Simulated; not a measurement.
# Al4Co3Ru: one candidate of a structure search, part 2 of 3

Aim: relax a trial structure of Al4Co3Ru and see where it ends.

DFT PBE, scalar-relativistic, plane waves, PAW. The steps go on from the part before.

## (3) Coarse relaxation

input.yaml

```yaml
crystal:
  lattice:
    - [5.98589217, 0.0, 0.0]
    - [0.0, 5.98589217, 0.0]
    - [0.0, 0.0, 2.99294608]
  atoms:
    - { symbol: Al, position: [0.25, 0.75, 0.0] }
    - { symbol: Al, position: [0.25, 0.25, 0.0] }
    - { symbol: Al, position: [0.75, 0.75, 0.0] }
    - { symbol: Al, position: [0.75, 0.25, 0.0] }
    - { symbol: Co, position: [0.5, 0.0, 0.5], spin: 3.0 }
    - { symbol: Co, position: [0.0, 0.0, 0.5], spin: 3.0 }
    - { symbol: Co, position: [0.0, 0.5, 0.5], spin: 3.0 }
    - { symbol: Ru, position: [0.5, 0.5, 0.5] }
basis:
  ecutwfc: 420
kpoints:
  mp_grid: { grid: [4, 4, 6] }
hamiltonian:
  xc: pbe
scf:
  occupations: { method: gaussian, width: 0.1 }
  lower_state_search: "off"
output:
  forces: true
  stress: true
  eigenvalues: true
  populations: true
magnetization:
  spin_polarized: true
relax:
  adjacent_minimum: "off"
  f_tol: 0.04
  max_steps: 70
  cell: { stress_tol: 0.4 }
```

Launch:

```console
$ dft run input.yaml --threads 1 --pin off --max-ram 2560MiB --backend cpu --events-out ev --progress --plain --runs-dir out
```

Log:

```text
Warning: RAYON_NUM_THREADS=1 ignored (pool sized by the plan → 1); use --threads N
Engine: dft, x86_64-unknown-linux-gnu
Pseudopotentials: kind: paw
Pseudopotential: Al, paw, valence charge 3, recommended cutoff 420 eV (normal), Al.paw
Pseudopotential: Co, paw, valence charge 17, recommended cutoff 420 eV (normal), Co.paw
Pseudopotential: Ru, paw, valence charge 16, recommended cutoff 420 eV (normal), Ru.paw
Functional definition: PBE
  parameter kappa = 0.804
  parameter beta = 0.06672455060314922
  exchange = pbe_x(kappa = kappa, mu = beta*pi^2/3)
  correlation = pbe_c(beta = beta)
Crystal: 8 atoms, lattice volume = 107.240 Å³
Basis set: ecut = 420 eV, 2047 PW (Γ), exchange–correlation on 90×90×48 points (8 copies of the dense FFT grid, shifted against one another)
Bands: 53, of which v1, the nominal top of the filled ones, is band 40 counted from 1 (39 counted from 0)
Symmetry: 16 space group operations
Space group: P4/mmm (ITA 123), of the structure as read, at distance tolerance 4.8e-5 Å
Magnetic group: BNS 123.339 (UNI 999), of the structure as read, at distance tolerance 4.8e-5 Å
k-points: 24 of 96
Non-local potential: Al, projectors of the file, l = 0: 2, l = 1: 2, l = 2: 1
Non-local potential: Co, projectors of the file, l = 0: 3, l = 1: 2, l = 2: 3, l = 3: 1
Non-local potential: Ru, projectors of the file, l = 0: 3, l = 1: 2, l = 2: 2, l = 3: 1
PAW form: soft (Blöchl's): semilocal exchange-correlation on the pseudo side does not see the compensation charge
PAW one-centre angular grid: Al, 110 points (default); XC on 64 Gauss nodes
PAW one-centre angular grid: Co, 590 points (default); XC on 64 Gauss nodes
PAW one-centre angular grid: Ru, 590 points (default); XC on 64 Gauss nodes
Initial density: superposition of atomic densities (chi_scale 0.1, normalization cell, long waves kept (reshape's long-wave potential 0.07 eV rms))
Starting moments: Σ|m| = 9 μB on 3 of 8 sites
Initial wavefunctions: pseudopotential atomic-orbital guess
Functional: x = pbe(κ = 0.804, μ = 0.2195149727645171), c = pbe(β = 0.06672455060314922)
SCF iter   1: F=—  HF=-23425.687869 eV  |F-HF|=—  |Δ(HF+E_count)|=         —  Δρ=3.59e-1 (↑1.07e-1 ↓3.59e-1)  dr2=2.58e2  dr2_m=3.44e1  M=1.144 μB ∫|m|=1.806 μB  β_m=0.30  ethr=3.10e-3  ⟨swp⟩=8.1  Hψ=10389  notcnv=0  defer=1
preconditioner: auto → Kerker (q_TF=auto, 2.593 Å⁻¹)  [metal: Δε(μ)=0.064 eV  Ē_g=7.945 eV  σ=0.100 eV  W_gap=0.34  n_scr=38 (ndim 8)  ℏωp=24.6 eV  f_vac=0.000  D(μ)=3.11/eV (n_scr^D=14)]
spin=Collinear: Kerker preconditioning applied to the charge; magnetization (m = ρ↑ − ρ↓) channel mixes plain (no charge-response kernel on spin).
SCF iter   2: F=—  HF=-23416.000712 eV  |F-HF|=—  |Δ(HF+E_count)|=    9.69e0  Δρ=2.07e-1 (↑2.07e-1 ↓1.05e-1)  dr2=7.07e1  dr2_m=3.22e0  M=5.769 μB ∫|m|=7.129 μB  β_m=0.30  ethr=3.10e-3  ⟨swp⟩=4.0  Hψ=6487  notcnv=0  defer=275
SCF iter   3: F=—  HF=-23409.621259 eV  |F-HF|=—  |Δ(HF+E_count)|=    6.38e0  Δρ=1.13e-1 (↑1.04e-1 ↓1.13e-1)  dr2=3.10e0  dr2_m=1.10e1  M=3.464 μB ∫|m|=5.111 μB  β_m=0.30  ethr=3.10e-3  ⟨swp⟩=3.1  Hψ=5548  notcnv=0  defer=271
SCF iter   4: F=—  HF=-23409.772483 eV  |F-HF|=—  |Δ(HF+E_count)|=   1.51e-1  Δρ=1.19e-1 (↑1.05e-1 ↓1.19e-1)  dr2=9.46e0  dr2_m=1.02e1  M=3.702 μB ∫|m|=5.503 μB  β_m=0.30  ethr=3.10e-3  ⟨swp⟩=2.1  Hψ=3885  notcnv=0  defer=272
SCF iter   5: F=—  HF=-23409.417903 eV  |F-HF|=—  |Δ(HF+E_count)|=   3.55e-1  Δρ=1.02e-1 (↑1.02e-1 ↓9.81e-2)  dr2=5.52e-1  dr2_m=9.74e0  M=3.558 μB ∫|m|=5.535 μB  β_m=0.30  ethr=3.10e-3  ⟨swp⟩=2.0  Hψ=2959  notcnv=0  defer=272
SCF iter   6: F=—  HF=-23409.936490 eV  |F-HF|=—  |Δ(HF+E_count)|=   5.19e-1  Δρ=8.98e-2 (↑7.84e-2 ↓8.98e-2)  dr2=2.01e0  dr2_m=6.52e0  M=3.173 μB ∫|m|=5.212 μB  β_m=0.30  ethr=6.99e-4  ⟨swp⟩=2.4  Hψ=4543  notcnv=0  defer=275
Mixer restart at iter 6: flushing history
spin-set hold released at iteration 6 (the charge has settled, or the pull on large starting moments outlasts its swing): the magnetisation degrees of freedom join the quasi-Newton model from the next iteration; the mixer history was flushed
SCF iter   7: F=—  HF=-23410.667934 eV  |F-HF|=—  |Δ(HF+E_count)|=   7.31e-1  Δρ=9.45e-2 (↑6.91e-2 ↓9.45e-2)  dr2=9.01e0  dr2_m=4.43e0  M=3.069 μB ∫|m|=4.901 μB  β_m=0.41  ethr=6.99e-4  ⟨swp⟩=2.5  Hψ=4500  notcnv=0  defer=275
SCF iter   8: F=—  HF=-23413.140494 eV  |F-HF|=—  |Δ(HF+E_count)|=    2.47e0  Δρ=2.02e-1 (↑9.58e-2 ↓2.02e-1)  dr2=7.31e1  dr2_m=6.85e0  M=2.759 μB ∫|m|=4.126 μB  β_m=0.04  ethr=6.99e-4  ⟨swp⟩=3.1  Hψ=5514  notcnv=0  defer=282  recentre
SCF iter   9: F=—  HF=-23410.526812 eV  |F-HF|=—  |Δ(HF+E_count)|=    2.61e0  Δρ=6.64e-2 (↑5.62e-2 ↓6.64e-2)  dr2=3.38e-1  dr2_m=3.65e0  M=2.599 μB ∫|m|=4.432 μB  β_m=0.06  ethr=6.99e-4  ⟨swp⟩=3.2  Hψ=5271  notcnv=0  defer=268
SCF iter  10: F=—  HF=-23410.958282 eV  |F-HF|=—  |Δ(HF+E_count)|=   4.31e-1  Δρ=4.89e-2 (↑4.13e-2 ↓4.89e-2)  dr2=1.76e-1  dr2_m=1.99e0  M=1.917 μB ∫|m|=3.653 μB  β_m=0.13  ethr=4.28e-4  ⟨swp⟩=2.0  Hψ=3582  notcnv=0  defer=275
SCF iter  11: F=—  HF=-23411.480385 eV  |F-HF|=—  |Δ(HF+E_count)|=   5.22e-1  Δρ=2.71e-2 (↑2.71e-2 ↓7.90e-3)  dr2=3.26e-1  dr2_m=2.42e-1  M=0.337 μB ∫|m|=1.524 μB  β_m=0.58  ethr=2.23e-4  ⟨swp⟩=2.4  Hψ=4018  notcnv=0  defer=275
SCF iter  12: F=—  HF=-23411.511934 eV  |F-HF|=—  |Δ(HF+E_count)|=   3.15e-2  Δρ=1.31e-2 (↑1.31e-2 ↓9.19e-3)  dr2=3.49e-1  dr2_m=2.94e-2  M=0.161 μB ∫|m|=0.887 μB  β_m=0.59  ethr=2.23e-4  ⟨swp⟩=2.0  Hψ=4621  notcnv=0  defer=306
SCF iter  13: F=—  HF=-23411.523733 eV  |F-HF|=—  |Δ(HF+E_count)|=   1.18e-2  Δρ=9.34e-3 (↑9.34e-3 ↓3.85e-3)  dr2=2.31e-2  dr2_m=3.47e-2  M=0.160 μB ∫|m|=0.799 μB  β_m=0.73  ethr=2.23e-4  ⟨swp⟩=2.0  Hψ=3364  notcnv=0  defer=306
SCF iter  14: F=—  HF=-23411.543056 eV  |F-HF|=—  |Δ(HF+E_count)|=   1.93e-2  Δρ=4.30e-3 (↑4.30e-3 ↓2.13e-3)  dr2=1.88e-2  dr2_m=6.78e-3  M=0.116 μB ∫|m|=0.435 μB  β_m=0.81  ethr=2.92e-5  ⟨swp⟩=2.1  Hψ=3997  notcnv=0  defer=306
SCF iter  15: F=—  HF=-23411.546113 eV  |F-HF|=—  |Δ(HF+E_count)|=   3.06e-3  Δρ=2.51e-3 (↑1.80e-3 ↓2.51e-3)  dr2=1.36e-2  dr2_m=1.51e-3  M=0.087 μB ∫|m|=0.263 μB  β_m=0.90  ethr=2.38e-5  ⟨swp⟩=2.2  Hψ=3061  notcnv=0  defer=290
SCF iter  16: F=—  HF=-23411.546488 eV  |F-HF|=—  |Δ(HF+E_count)|=   3.75e-4  Δρ=3.05e-3 (↑1.35e-3 ↓3.05e-3)  dr2=1.39e-2  dr2_m=1.98e-3  M=0.090 μB ∫|m|=0.251 μB  β_m=0.95  ethr=1.72e-5  ⟨swp⟩=1.4  Hψ=2513  notcnv=0  defer=290
SCF iter  17: F=—  HF=-23411.547903 eV  |F-HF|=—  |Δ(HF+E_count)|=   1.42e-3  Δρ=3.19e-3 (↑3.19e-3 ↓2.46e-3)  dr2=3.05e-2  dr2_m=3.38e-4  M=0.036 μB ∫|m|=0.109 μB  β_m=0.73  ethr=1.72e-5  ⟨swp⟩=2.0  Hψ=2955  notcnv=0  defer=290
SCF iter  18: F=—  HF=-23411.547430 eV  |F-HF|=—  |Δ(HF+E_count)|=   4.74e-4  Δρ=2.39e-3 (↑2.39e-3 ↓1.58e-3)  dr2=1.51e-2  dr2_m=2.48e-4  M=0.039 μB ∫|m|=0.115 μB  β_m=0.87  ethr=1.72e-5  ⟨swp⟩=1.0  Hψ=2299  notcnv=0  defer=288
SCF iter  19: F=—  HF=-23411.546913 eV  |F-HF|=—  |Δ(HF+E_count)|=   5.16e-4  Δρ=5.07e-4 (↑1.99e-4 ↓5.07e-4)  dr2=2.73e-4  dr2_m=6.14e-5  M=0.040 μB ∫|m|=0.120 μB  β_m=0.77  ethr=1.72e-5  ⟨swp⟩=1.3  Hψ=2298  notcnv=0  defer=288
SCF iter  20: F=—  HF=-23411.546928 eV  |F-HF|=—  |Δ(HF+E_count)|=   1.47e-5  Δρ=4.61e-4 (↑4.61e-4 ↓3.64e-4)  dr2=4.38e-4  dr2_m=5.28e-5  M=0.040 μB ∫|m|=0.125 μB  β_m=0.77  ethr=3.46e-7  ⟨swp⟩=1.7  Hψ=2535  notcnv=0  defer=288
SCF iter  21: F=—  HF=-23411.546933 eV  |F-HF|=—  |Δ(HF+E_count)|=   5.27e-6  Δρ=2.17e-4 (↑2.17e-4 ↓2.06e-4)  dr2=2.94e-6  dr2_m=4.28e-5  M=0.042 μB ∫|m|=0.133 μB  β_m=0.89  ethr=3.46e-7  ⟨swp⟩=1.5  Hψ=2383  notcnv=0  defer=288
SCF iter  22: F=—  HF=-23411.546970 eV  |F-HF|=—  |Δ(HF+E_count)|=   3.68e-5  Δρ=3.83e-4 (↑3.83e-4 ↓1.12e-4)  dr2=1.33e-4  dr2_m=4.40e-5  M=0.046 μB ∫|m|=0.151 μB  β_m=0.13  ethr=3.73e-9  ⟨swp⟩=2.5  Hψ=4337  notcnv=0  defer=288
SCF iter  23: F=—  HF=-23411.546986 eV  |F-HF|=—  |Δ(HF+E_count)|=   1.56e-5  Δρ=1.94e-4 (↑1.66e-4 ↓1.94e-4)  dr2=4.01e-6  dr2_m=3.10e-5  M=0.048 μB ∫|m|=0.161 μB  β_m=0.87  ethr=3.73e-9  ⟨swp⟩=2.2  Hψ=4170  notcnv=0  defer=288
SCF iter  24: F=—  HF=-23411.547054 eV  |F-HF|=—  |Δ(HF+E_count)|=   6.87e-5  Δρ=1.94e-4 (↑1.94e-4 ↓1.45e-4)  dr2=2.57e-5  dr2_m=2.32e-5  M=0.056 μB ∫|m|=0.197 μB  β_m=0.21  ethr=3.73e-9  ⟨swp⟩=3.0  Hψ=5008  notcnv=0  defer=281
SCF iter  25: F=—  HF=-23411.547083 eV  |F-HF|=—  |Δ(HF+E_count)|=   2.91e-5  Δρ=9.95e-5 (↑7.47e-5 ↓9.95e-5)  dr2=2.32e-6  dr2_m=5.99e-6  M=0.063 μB ∫|m|=0.218 μB  β_m=0.79  ethr=3.73e-9  ⟨swp⟩=2.9  Hψ=4475  notcnv=0  defer=281
SCF iter  26: F=—  HF=-23411.547069 eV  |F-HF|=—  |Δ(HF+E_count)|=   1.40e-5  Δρ=1.97e-4 (↑1.01e-4 ↓1.97e-4)  dr2=1.43e-5  dr2_m=2.01e-5  M=0.074 μB ∫|m|=0.273 μB  β_m=0.79  ethr=2.94e-9  ⟨swp⟩=3.2  Hψ=5691  notcnv=0  defer=281
SCF iter  27: F=—  HF=-23411.547096 eV  |F-HF|=—  |Δ(HF+E_count)|=   2.62e-5  Δρ=7.09e-5 (↑5.80e-5 ↓7.09e-5)  dr2=4.12e-6  dr2_m=2.89e-6  M=0.066 μB ∫|m|=0.231 μB  β_m=0.89  ethr=2.94e-9  ⟨swp⟩=3.1  Hψ=5416  notcnv=0  defer=281
SCF iter  28: F=—  HF=-23411.547099 eV  |F-HF|=—  |Δ(HF+E_count)|=   3.34e-6  Δρ=5.88e-5 (↑5.88e-5 ↓5.56e-5)  dr2=9.81e-6  dr2_m=4.12e-7  M=0.070 μB ∫|m|=0.245 μB  β_m=0.76  ethr=2.94e-9  ⟨swp⟩=2.6  Hψ=4277  notcnv=0  defer=281
SCF iter  29: F=—  HF=-23411.547099 eV  |F-HF|=—  |Δ(HF+E_count)|=   3.67e-7  Δρ=3.24e-5 (↑3.24e-5 ↓2.68e-5)  dr2=2.27e-6  dr2_m=3.03e-7  M=0.070 μB ∫|m|=0.245 μB  β_m=0.88  ethr=2.94e-9  ⟨swp⟩=2.0  Hψ=2797  notcnv=0  defer=281
SCF iter  30: F=—  HF=-23411.547099 eV  |F-HF|=—  |Δ(HF+E_count)|=   3.26e-7  Δρ=1.49e-5 (↑1.49e-5 ↓1.36e-5)  dr2=5.46e-7  dr2_m=4.04e-8  M=0.069 μB ∫|m|=0.239 μB  β_m=0.72  ethr=2.87e-9  ⟨swp⟩=2.0  Hψ=3826  notcnv=0  defer=281
SCF iter  31: F=—  HF=-23411.547099 eV  |F-HF|=—  |Δ(HF+E_count)|=   2.24e-8  Δρ=8.64e-6 (↑8.64e-6 ↓4.66e-6)  dr2=1.58e-7  dr2_m=1.02e-8  M=0.069 μB ∫|m|=0.240 μB  β_m=0.66  ethr=6.91e-10  ⟨swp⟩=2.0  Hψ=2869  notcnv=0  defer=281
iter 32 did not close the SCF: its close was put off for a magnetic moment that had not settled (scf_convergence_deferred on its scf_iter line)
SCF iter  32: F=-23411.547099 eV  HF=-23411.547099 eV  |F-HF|=2.86e-9  |Δ(HF+E_count)|=   3.51e-9  Δρ=2.32e-6 (↑2.32e-6 ↓1.91e-6)  dr2=4.29e-9  dr2_m=3.18e-9  M=0.069 μB ∫|m|=0.240 μB  β_m=0.73  ethr=1.27e-10  ⟨swp⟩=10.4  Hψ=9985  notcnv=0
SCF iter  33: F=-23411.547099 eV  HF=-23411.547099 eV  |F-HF|=3.37e-9  |Δ(HF+E_count)|=   4.49e-9  Δρ=1.12e-6 (↑1.12e-6 ↓9.52e-7)  dr2=3.84e-9  dr2_m=4.59e-11  M=0.069 μB ∫|m|=0.240 μB  ethr=5.43e-12  ⟨swp⟩=1.1  Hψ=6862  notcnv=0
SCF 1 converged in 33 iterations: F = -23411.547099 eV  dr2 = 3.84e-9
relax step   1: F+E_penalty+E_count = -23411.54709889 eV  Δ(F+E_penalty+E_count) = +0.000e0 eV  max|allowed force component| = 7.469e-2 eV/Å  Δτ_max = 0.0000 Å  P = -14.368 GPa  Ω = 107.240 Å³  (33 SCF iters, dr2 threshold 1.00e-7 eV, accepted)
[... 37 lines left out ...]
relax step   2: F+E_penalty+E_count = -23412.03841401 eV  Δ(F+E_penalty+E_count) = -4.913e-1 eV  max|allowed force component| = 1.481e-1 eV/Å  Δτ_max = 0.0076 Å  P = -1.089 GPa  Ω = 97.973 Å³  energy of the carried Pulay correction = +5.421e-3 eV  (22 SCF iters, dr2 threshold 8.00e-7 eV, accepted)
[... 33 lines left out ...]
relax step   3: F+E_penalty+E_count = -23412.04747496 eV  Δ(F+E_penalty+E_count) = -9.061e-3 eV  max|allowed force component| = 1.391e-2 eV/Å  Δτ_max = 0.0154 Å  P = +0.258 GPa  Ω = 97.138 Å³  energy of the carried Pulay correction = +5.934e-3 eV  (19 SCF iters, dr2 threshold 8.00e-7 eV, accepted)
[... 22 lines left out ...]
relax step   4: F+E_penalty+E_count = -23412.04762196 eV  Δ(F+E_penalty+E_count) = -1.470e-4 eV  max|allowed force component| = 1.327e-3 eV/Å  Δτ_max = 0.0014 Å  P = -0.012 GPa  Ω = 97.288 Å³  energy of the carried Pulay correction = +5.841e-3 eV  (13 SCF iters, dr2 threshold 4.65e-7 eV, accepted)
[... 24 lines left out ...]
relax step   5: F+E_penalty+E_count = -23412.04317598 eV  Δ(F+E_penalty+E_count) = +4.446e-3 eV  max|allowed force component| = 1.182e-3 eV/Å  Δτ_max = 0.0000 Å  P = -0.041 GPa  Ω = 97.288 Å³  stress off target by 5.56e-2 GPa  SCF on the basis re-selected at this cell (its energy is not comparable with the rows above)  (12 SCF iters)
basis re-selected at this cell: Δ(F+E_penalty+E_count) = +4.446e-3 eV, ΔP = -0.029 GPa vs the last step (what re-selecting the basis moved, of the pressure what is left beyond the Pulay correction that the steps carried, after the strain that the cell walked since its last selection, with what the two solves' SCF thresholds leave and, on support functions, any second-order correction that the steps lacked; it is no measure of the basis error at this ecutwfc). The dense FFT grid was sized anew with the basis: this SCF ran on 40×40×20 points, the steps before it on 45×45×24, so part of this shift can come from that change (see relax.cell in the input reference). This SCF's stress stands 5.56e-2 GPa from its target on what of the cell is left free (relax.cell.stress_tol is 4.00e-1 GPa) and its largest allowed force component is 1.18e-3 eV/Å (relax.f_tol is 4.00e-2 eV/Å): within both
SCF converged after 12 iterations
Magnetization: -0.0000 μB (39.5000 up, 39.5000 down)
Absolute magnetization: 0.0001 μB (∫|ρ↑−ρ↓|, with the PAW one-centre terms)
Spin contamination: 0.0000 ħ² per cell (⟨S²⟩ above its minimum at these occupations)
Per-site moments (μB) at R_I (Å): [(1.9290505863242303e-7, 1.0280309109285473), (1.929050587606562e-7, 1.0280309109285473), (1.9290505863781633e-7, 1.0280309109285473), (1.9290505877742168e-7, 1.0280309109285473), (1.0000410610248982e-5, 1.0350848625580227), (-3.467573353398833e-5, 1.0280309109285473), (1.0000410609583975e-5, 1.0350848625580227), (3.75811705392218e-7, 1.0420910668309862)]
Free energy (F): -23412.043176 eV
Harris-Foulkes:  -23412.043176 eV  (|F-HF|=5.28e-10)
Internal energy: -23412.032008 eV  (E = F + TS)
E sigma→0 (E₀):  -23412.037592 eV
Entropy (-TS):   -0.011168 eV (-1.396 meV/atom)
Fermi energy:    14.598050 eV
--- Per-component energies (eV) ---
  E_band       = -978.120941
  E_kinetic    = 1991.636815
  E_local      = -12916.643239  (includes V_loc(G=0)·N_el)
  E_nonlocal   = 1754.508935
  E_hartree    = 5445.375241
  E_xc         = -833.935255
  E_vxc        = -980.453420  (∫ρ·V_xc dr)
  E_paw        = -9884.607132  (= ΣΔE_a)
  E_vpaw       = -1717.919949  (= ΣTr[D̂ρ^β])
  E_aug_tail   = 0.000006  (compensation charges beyond the density's cutoff)
  E_ewald      = -8968.367379
  E_smearing   = -0.011168  (= −TS)
  E_closure    = 0.000000  (closes the sum)
  Σ components = -23412.043176   (vs F -23412.043176, Δ=0.00e0)
--- Forces (eV/Å), atoms counted from 1 ---
  atom   1  Al     0.00118168    -0.00118168     0.00000000
  atom   2  Al     0.00118168     0.00118168     0.00000000
  atom   3  Al    -0.00118168    -0.00118168     0.00000000
  atom   4  Al    -0.00118168     0.00118168     0.00000000
  atom   5  Co     0.00000000     0.00000000     0.00000000
  atom   6  Co     0.00000000    -0.00000000     0.00000000
  atom   7  Co     0.00000000    -0.00000000     0.00000000
  atom   8  Ru     0.00000000     0.00000000     0.00000000
  max |Σ_I F_I| component: 2.17e-18 eV/Å
--- Stress (GPa, compression-positive) ---
       -0.033969       0.000000       0.000000
        0.000000      -0.033969       0.000000
        0.000000       0.000000      -0.055615
  P = ⅓ Tr σ = -0.0412 GPa (-0.412 kbar)
--- Band table (eV; the first three rows and the last of 48) ---
  k-point 0 ↑: bands = ["-79.9649", "-79.8209", "-79.8208", "-57.1705", "-43.2774", "-43.2774", "-43.2689", "-43.1570", "-43.1568", "-43.1391", "-43.1391", "-43.0819", "-43.0819", "-27.2741", "-27.2741", "-27.0797", "4.1008", "8.1650", "8.3599", "8.3599", "8.5712", "9.2744", "11.1844", "11.7160", "12.0395", "12.3703", "12.4931", "12.4931", "12.5170", "13.0383", "13.0831", "13.0831", "13.2712", "13.3487", "13.3487", "13.9989", "13.9989", "14.1977", "14.5299", "14.5299", "14.6697", "15.1879", "15.8511", "17.9370", "18.9744", "20.4446", "20.7214", "20.7214", "22.7695", "22.7695", "23.9130", "24.1272", "24.7818"]
[... 3 lines left out ...]
--- Relaxed structure (4 steps of the walk, 4 accepted, 1 SCFs on fresh bases) ---
  F+E_penalty+E_count = -23412.04317598 eV   max|allowed force component| = 1.182e-3 eV/Å   (the final SCF, on the basis selected at the relaxed cell)
  cell:  # Å, volume = 97.2884 Å³
    - [5.779575850364908, -2.0018787350987575e-33, 0.0]
    - [-2.0018787350987575e-33, 5.779575850364908, 0.0]
    - [0.0, 0.0, 2.9125209036727457]
  atoms:
    - { symbol: Al, position: [0.24743955037679477, 0.7525604496232052, 0.0] }
    - { symbol: Al, position: [0.24743955037679477, 0.24743955037679477, 0.0] }
    - { symbol: Al, position: [0.7525604496232052, 0.7525604496232052, 0.0] }
    - { symbol: Al, position: [0.7525604496232052, 0.24743955037679477, 0.0] }
    - { symbol: Co, position: [0.5, 2.482211201341057e-35, 0.5] }
    - { symbol: Co, position: [2.0486097509802128e-35, -7.352372419162113e-36, 0.5] }
    - { symbol: Co, position: [2.0486097509802107e-35, 0.5, 0.5] }
    - { symbol: Ru, position: [0.5, 0.5, 0.5] }
--- Löwdin populations: 8 sites ---
  site symbol       q [e]    m [muB]
     0     Al      3.1095     0.0000
     1     Al      3.1095     0.0000
     2     Al      3.1095     0.0000
     3     Al      3.1095     0.0000
     4     Co     16.5892     0.0000
     5     Co     16.6066    -0.0000
     6     Co     16.5892     0.0000
     7     Ru     16.1528     0.0000
  spilling = 0.007899 (of n_electrons = 79.000000)
```

Run time: 4.7 min. Hardware: 1 thread of Intel Xeon Platinum 8259CL at 2.50GHz (Skylake/Cascade Lake), shared host; peak memory 0.62 GiB.

Relaxation path:

```csv
step,E - E(step 1) (eV/cell),largest force component (eV/Å),pressure (GPa),volume (Å³)
1,0.0000,0.0747,-14.37,107.24
2,-0.4913,0.1481,-1.09,97.97
3,-0.5004,0.0139,0.26,97.14
4,-0.5005,0.0013,-0.01,97.29
5,-0.4961,0.0012,-0.04,97.29
```

Step 1 is the start. Step 5 repeats the geometry before it on a plane-wave basis chosen anew for that cell, so its energy need not be comparable with the rows above.

|  | before | after | change |
| --- | --- | --- | --- |
| a (Å) | 5.986 | 5.780 | -3.4 % |
| b (Å) | 5.986 | 5.780 | -3.4 % |
| c (Å) | 2.993 | 2.913 | -2.7 % |
| volume (Å³/atom) | 13.40 | 12.16 | -9.3 % |
| shortest distance (Å) | 2.592 | 2.492 | -3.8 % |
| space group (0.01 Å) | P4/mmm | P4/mmm | same |

The run keeps the 16 symmetry operations of the start, so it could not have lowered the symmetry.

Per atom:

```
atom  Löwdin electrons
 Al1              3.11
 Al2              3.11
 Al3              3.11
 Al4              3.11
 Co5             16.59
 Co6             16.61
 Co7             16.59
 Ru8             16.15
```

The Löwdin counts miss 0.62 of the 79 electrons, which the atomic orbitals do not span, so they are no charges.

(Part 2 of 3 ends here.)
